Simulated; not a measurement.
**ClH3NO2Si radical: a spread of methods and bases**

Aim: run ClH3NO2Si radical under a spread of inputs, and see what each costs and gives.

Method: the settings change from run to run; program: unnamed code, Gaussian basis.

## 1. The relaxed structure

The structure was relaxed beforehand with PBE0-D4 in a triple-zeta def2 set.

8 atoms, charge 0, spin multiplicity 2.

Atoms are counted from 1 here; the program's logs count them from 0.

Bond lengths: N1–Si2 1.731 Å, N1–H6 1.020 Å, Si2–O3 1.625 Å, Si2–O4 1.628 Å, Si2–Cl5 2.048 Å, O3–H7 0.958 Å, O4–H8 0.960 Å. Angles: Si2–N1–H6 116.3°, N1–Si2–O3 104.8°, N1–Si2–O4 107.9°, N1–Si2–Cl5 115.9°, O3–Si2–O4 114.7°, O3–Si2–Cl5 109.3°, O4–Si2–Cl5 104.5°, Si2–O3–H7 118.0°, Si2–O4–H8 116.6°.

Geometry (Å):

```xyz
8

N    -0.89135    0.62903    1.21684
Si    0.02710    0.06022   -0.13510
O     1.54375   -0.09178    0.42740
O    -0.64965   -1.32717   -0.65089
Cl    0.03451    1.27147   -1.78708
H    -1.43768    1.47679    1.06714
H     2.26289   -0.06965   -0.20563
H    -0.79748   -2.00601    0.01142
```

## 2. PBE-QIDH/cc-pVTZ-DK

Input file in.yaml:

```yaml
crystal:
  periodic: [false, false, false]
  atoms:
    - {symbol: N, position_ang: [-0.891349, 0.629033, 1.216841]}
    - {symbol: Si, position_ang: [0.027104, 0.060218, -0.135098]}
    - {symbol: O, position_ang: [1.543755, -0.091777, 0.427399]}
    - {symbol: O, position_ang: [-0.649648, -1.327170, -0.650891]}
    - {symbol: Cl, position_ang: [0.034508, 1.271469, -1.787080]}
    - {symbol: H, position_ang: [-1.437679, 1.476793, 1.067138]}
    - {symbol: H, position_ang: [2.262890, -0.069654, -0.205628]}
    - {symbol: H, position_ang: [-0.797481, -2.006012, 0.011418]}
basis:
  gaussian: {orbitals: cc-pVTZ-DK}
magnetization: {spin_polarized: true, initial_magnetization: 1}
hamiltonian: {xc: {name: PBE-QIDH}}
```

On the command line:

```console
$ dft run in.yaml --threads 4 --pin off --events-out ev --progress --plain --max-ram 10444MiB
```

What it wrote:

```text
Functional definition: PBE-QIDH
  name "PBE-QIDH"
  cite "Brémond, Sancho-García, Pérez-Jiménez & Adamo, J. Chem. Phys. 141, 031101 (2014) doi:10.1063/1.4890314"
  cite "Perdew, Burke & Ernzerhof, Phys. Rev. Lett. 77, 3865 (1996) doi:10.1103/PhysRevLett.77.3865"
  parameter a = 3^(-1/3)
  parameter c = 1/3
  exchange = (1 - a)*pbe_x + a*exact_x
  correlation = (1 - c)*pbe_c + c*(mp2_os + mp2_ss)
1188 factors; integrals over basis functions are off by at most 1.0e-3 eV
mean field evaluation 1: about -26064.0649 eV, gradient 3.9e1 eV
mean field evaluation 2: about -26064.2635 eV, gradient 4.0e1 eV
mean field evaluation 4: about -26069.5186 eV, gradient 2.7e0 eV
mean field evaluation 8: about -26069.5746 eV, gradient 2.7e-1 eV
mean field evaluation 16: about -26069.5765 eV, gradient 1.9e-2 eV
mean field evaluation 32: about -26069.5765 eV, gradient 9.9e-6 eV
mean field -26069.57651664 eV, -958.0392663929 hartree, gradient 9.9e-6 eV, S^2 0.755763; 2 other end points of the search recorded, 0 dependent functions left out
13 core orbitals not correlated: weight in the atoms' cores, before any rotation towards them, 1.000 or more for the frozen orbitals, at most 0.000 for the correlated occupied ones
reference -26069.57652720 eV, -958.0392667811 hartree; 16, 15 occupied and 171, 172 virtual orbitals, 1188 factors
second order -28.91627131 eV of doubles, -0.00000000 eV of singles
Total energy: -26079.21528431 eV, -958.3934845713 hartree
Relativity: scalar
```

Wall time 8.5 s (4 threads of Arm Neoverse V1, shared host); peak memory 0.6 GiB.

⟨S²⟩ 0.756.

## 3. BLYP/pcseg-2

Set apart from the defaults: charge +1, multiplicity 1, atoms shaken by 0.08 Å, D3(BJ) dispersion, high accuracy.

Input file in.yaml:

```yaml
crystal:
  periodic: [false, false, false]
  atoms:
    - {symbol: N, position_ang: [-0.850108, 0.690830, 1.296889]}
    - {symbol: Si, position_ang: [-0.010604, 0.181187, -0.023438]}
    - {symbol: O, position_ang: [1.489958, -0.057080, 0.382099]}
    - {symbol: O, position_ang: [-0.650695, -1.392562, -0.666483]}
    - {symbol: Cl, position_ang: [0.058823, 1.327109, -1.860085]}
    - {symbol: H, position_ang: [-1.418219, 1.512260, 1.083999]}
    - {symbol: H, position_ang: [2.009091, 0.011694, -0.113694]}
    - {symbol: H, position_ang: [-0.838937, -1.999740, 0.020611]}
basis:
  gaussian: {orbitals: pcseg-2}
total_charge: 1
hamiltonian: {xc: {name: BLYP}, dispersion: d3bj}
accuracy: high
output: {forces: true}
```

Launched as before.

What it wrote:

```text
Functional definition: BLYP
  name "BLYP"
  cite "Becke, Phys. Rev. A 38, 3098 (1988) doi:10.1103/PhysRevA.38.3098"
  cite "Lee, Yang & Parr, Phys. Rev. B 37, 785 (1988) doi:10.1103/PhysRevB.37.785"
  parameter beta = 0.0042
  parameter a = 0.04918
  parameter b = 0.132
  parameter c = 0.2533
  parameter d = 0.349
  exchange = b88_x(beta = beta)
  correlation = lyp_c(a = a, b = b, c = c, d = d)
3525 factors; integrals over basis functions are off by at most 1.2e-8 eV
mean field evaluation 1: about -25963.1871 eV, gradient 1.6e2 eV
mean field evaluation 2: about -24691.4849 eV, gradient 6.6e2 eV
mean field evaluation 4: about -25982.6094 eV, gradient 1.2e2 eV
mean field evaluation 8: about -26022.5966 eV, gradient 2.3e1 eV
mean field evaluation 16: about -26023.6779 eV, gradient 1.7e1 eV
mean field evaluation 32: about -26006.0582 eV, gradient 6.1e1 eV
mean field evaluation 64: about -26024.3617 eV, gradient 2.8e0 eV
mean field evaluation 96: about -26024.4677 eV, gradient 3.6e-1 eV
mean field -26024.49699615 eV, -956.3826245710 hartree, gradient 1.8e-8 eV, S^2 0.000000; 6 other end points of the search recorded, 0 dependent functions left out
the calculation of the forces begins
reference -26024.49705116 eV, -956.3826265926 hartree; 28, 28 occupied and 172, 172 virtual orbitals, 3525 factors
Total energy: -26024.90274264 eV, -956.3975354793 hartree
Atom 0 at    -0.850108     0.690830     1.296889 Å, force    -0.936889     0.660310     1.498539 eV/Å
Atom 1 at    -0.010604     0.181187    -0.023438 Å, force    -0.520417    -2.689179    -4.981486 eV/Å
Atom 2 at     1.489958    -0.057080     0.382099 Å, force   -21.144006    -3.309808    21.856332 eV/Å
Atom 3 at    -0.650695    -1.392562    -0.666483 Å, force     0.652353     4.339828    -0.277761 eV/Å
Atom 4 at     0.058823     1.327109    -1.860085 Å, force    -0.240305    -0.390104     1.024356 eV/Å
Atom 5 at    -1.418219     1.512260     1.083999 Å, force    -0.844565     0.405974     0.353472 eV/Å
Atom 6 at     2.009091     0.011694    -0.113694 Å, force    23.327333     2.995795   -21.159935 eV/Å
Atom 7 at    -0.838937    -1.999740     0.020611 Å, force    -0.293505    -2.012815     1.686484 eV/Å
Dipole moment:    -0.220031    -0.038464     0.349129 e Å
```

It took 22 s on 4 threads of Arm Neoverse V1, shared host; peak memory 0.99 GiB.

Largest force 31.637 eV/Å.

## 4. r2SCAN50/ANO-RCC-VTZP

This run has atoms shaken by 0.08 Å, density fitting with cc-pVTZ-jkfit.

Input file in.yaml:

```yaml
crystal:
  periodic: [false, false, false]
  atoms:
    - {symbol: N, position_ang: [-0.880249, 0.671125, 1.229908]}
    - {symbol: Si, position_ang: [0.085556, 0.152301, -0.106601]}
    - {symbol: O, position_ang: [1.319434, -0.065259, 0.571317]}
    - {symbol: O, position_ang: [-0.820035, -1.202476, -0.695364]}
    - {symbol: Cl, position_ang: [0.004390, 1.160545, -1.685082]}
    - {symbol: H, position_ang: [-1.468177, 1.477280, 0.951801]}
    - {symbol: H, position_ang: [2.343179, -0.233464, -0.219366]}
    - {symbol: H, position_ang: [-0.809274, -1.953143, 0.031312]}
basis:
  gaussian: {orbitals: ANO-RCC-VTZP, fitting: {mean_field: cc-pVTZ-jkfit}}
magnetization: {spin_polarized: true, initial_magnetization: 1}
hamiltonian: {xc: {name: r2SCAN50}}
output: {forces: true}
```

Same command.

What it wrote:

```text
Functional definition: r2SCAN50
  name "r2SCAN50"
  cite "Bursch, Neugebauer, Ehlert & Grimme, J. Chem. Phys. 156, 134105 (2022) doi:10.1063/5.0086040"
  cite "Furness, Kaplan, Ning, Perdew & Sun, J. Phys. Chem. Lett. 11, 8208 (2020) doi:10.1021/acs.jpclett.0c02405"
  cite "Furness, Kaplan, Ning, Perdew & Sun, J. Phys. Chem. Lett. 11, 9248 (2020) doi:10.1021/acs.jpclett.0c03077"
  parent r2scan
  parameter a = 0.5
  parameter k0 = 0.174
  parameter k1 = 0.065
  parameter a1 = 4.9479
  exchange = (1 - a)*r2scan_x(k0 = k0, k1 = k1, a1 = a1) + a*exact_x
  correlation = r2scan_c
569 factors; integrals over basis functions are off by at most 4.3e-1 eV
mean field evaluation 1: about -26080.3883 eV, gradient 4.8e1 eV
mean field evaluation 2: about -26077.5051 eV, gradient 5.7e1 eV
mean field evaluation 4: about -26088.9571 eV, gradient 2.7e0 eV
mean field evaluation 8: about -26088.9874 eV, gradient 1.5e-1 eV
mean field evaluation 16: about -26088.9884 eV, gradient 3.5e-3 eV
mean field -26088.98841828 eV, -958.7526406205 hartree, gradient 6.1e-5 eV, S^2 0.756195; 2 other end points of the search recorded, 0 dependent functions left out
the calculation of the forces begins
reference -26088.98843401 eV, -958.7526411982 hartree; 29, 28 occupied and 171, 172 virtual orbitals, 569 factors
Total energy: -26088.98843401 eV, -958.7526411982 hartree
Relativity: scalar
Atom 0 at    -0.880249     0.671125     1.229908 Å, force    -1.016684     1.293292    -0.438014 eV/Å
Atom 1 at     0.085556     0.152301    -0.106601 Å, force   -12.368289    -2.714213    -2.269728 eV/Å
Atom 2 at     1.319434    -0.065259     0.571317 Å, force    16.369590    -2.799010     0.586639 eV/Å
Atom 3 at    -0.820035    -1.202476    -0.695364 Å, force     1.764870    -1.474542     3.823555 eV/Å
Atom 4 at     0.004390     1.160545    -1.685082 Å, force     0.346872     2.876411    -3.712454 eV/Å
Atom 5 at    -1.468177     1.477280     0.951801 Å, force     0.425509    -0.761913     0.546236 eV/Å
Atom 6 at     2.343179    -0.233464    -0.219366 Å, force    -5.326861     0.799272     4.234436 eV/Å
Atom 7 at    -0.809274    -1.953143     0.031312 Å, force    -0.195008     2.780703    -2.770670 eV/Å
Dipole moment:     0.568395     0.020226    -0.139681 e Å
```

Wall time 15 s (4 threads of Arm Neoverse V1, shared host); peak memory 0.55 GiB.

Largest force 16.618 eV/Å, dipole 2.81 D, ⟨S²⟩ 0.756.

## 5. BHLYP/cc-pVTZ

This run has charge -1, multiplicity 1, D3(BJ) dispersion, the search for lower states set to full.

Input file in.yaml:

```yaml
crystal:
  periodic: [false, false, false]
  atoms:
    - {symbol: N, position_ang: [-0.891349, 0.629033, 1.216841]}
    - {symbol: Si, position_ang: [0.027104, 0.060218, -0.135098]}
    - {symbol: O, position_ang: [1.543755, -0.091777, 0.427399]}
    - {symbol: O, position_ang: [-0.649648, -1.327170, -0.650891]}
    - {symbol: Cl, position_ang: [0.034508, 1.271469, -1.787080]}
    - {symbol: H, position_ang: [-1.437679, 1.476793, 1.067138]}
    - {symbol: H, position_ang: [2.262890, -0.069654, -0.205628]}
    - {symbol: H, position_ang: [-0.797481, -2.006012, 0.011418]}
basis:
  gaussian: {orbitals: cc-pVTZ}
total_charge: -1
hamiltonian: {xc: {name: BHLYP}, dispersion: d3bj}
scf: {lower_state_search: full}
```

Launched as before.

What it wrote:

```text
Functional definition: BHLYP
  name "BHLYP"
  cite "Becke, J. Chem. Phys. 98, 1372 (1993) doi:10.1063/1.464304"
  cite "Becke, Phys. Rev. A 38, 3098 (1988) doi:10.1103/PhysRevA.38.3098"
  cite "Lee, Yang & Parr, Phys. Rev. B 37, 785 (1988) doi:10.1103/PhysRevB.37.785"
  parameter a = 0.5
  exchange = (1 - a)*b88_x + a*exact_x
  correlation = lyp_c
1433 factors; their error is unknown
mean field evaluation 1: about -26030.3652 eV, gradient 6.2e1 eV
mean field evaluation 2: about -26021.4984 eV, gradient 8.5e1 eV
mean field evaluation 4: about -26037.6533 eV, gradient 4.9e0 eV
mean field evaluation 8: about -26037.6892 eV, gradient 4.2e-2 eV
mean field evaluation 16: about -26037.9435 eV, gradient 8.2e-5 eV
mean field -26037.94350491 eV, -956.8767746533 hartree, gradient 8.2e-5 eV, S^2 0.000000; 0 other end points of the search recorded, 0 dependent functions left out
reference -26037.94368004 eV, -956.8767810893 hartree; 29, 29 occupied and 171, 171 virtual orbitals, 1433 factors
Total energy: -26038.22016500 eV, -956.8869417243 hartree
```

Run time: 2 s. Hardware: 4 threads of Arm Neoverse V1, shared host; peak memory 0.46 GiB.

## 6. rPW86-PBE/def2-mTZVP

Options: finite nuclei, a point charge of 0.50 e beside it, the search for lower states set to light.

in.yaml, as its differences from that of step 5:

```diff
@@ -12,5 +12,5 @@
 basis:
-  gaussian: {orbitals: cc-pVTZ}
-total_charge: -1
-hamiltonian: {xc: {name: BHLYP}, dispersion: d3bj}
-scf: {lower_state_search: full}
+  gaussian: {orbitals: def2-mTZVP, nuclear_model: gaussian, point_charges: [{charge: 0.50, position_ang: [5.797, -0.404, -0.849]}]}
+magnetization: {spin_polarized: true, initial_magnetization: 1}
+hamiltonian: {xc: {name: rPW86-PBE}}
+scf: {lower_state_search: light}
```

The command is unchanged.

What it wrote:

```text
Functional definition: rPW86-PBE
  name "rPW86-PBE"
  cite "Murray, Lee & Langreth, J. Chem. Theory Comput. 5, 2754 (2009) doi:10.1021/ct900365q"
  cite "Perdew, Burke & Ernzerhof, Phys. Rev. Lett. 77, 3865 (1996) doi:10.1103/PhysRevLett.77.3865"
  parent pbe
  exchange = rpw86_x
  correlation = pbe_c
1017 factors; their error is unknown
mean field evaluation 1: about -26032.0609 eV, gradient 8.9e1 eV
mean field evaluation 2: about -25769.5017 eV, gradient 2.1e2 eV
mean field evaluation 4: about -26063.6451 eV, gradient 2.7e1 eV
mean field evaluation 8: about -26066.9165 eV, gradient 5.6e-1 eV
mean field evaluation 16: about -26066.8961 eV, gradient 2.0e-3 eV
mean field evaluation 32: about -26066.7075 eV, gradient 6.0e0 eV
mean field -26066.89607003 eV, -957.9407617970 hartree, gradient 4.6e-5 eV, S^2 0.752543; 3 other end points of the search recorded, 0 dependent functions left out
reference -26066.89617051 eV, -957.9407654894 hartree; 29, 28 occupied and 91, 92 virtual orbitals, 1017 factors
Total energy: -26066.89617051 eV, -957.9407654894 hartree
```

Wall time 5.5 s (4 threads of Arm Neoverse V1, shared host); peak memory 0.46 GiB.

⟨S²⟩ 0.753.

[end of part 1 of 2]
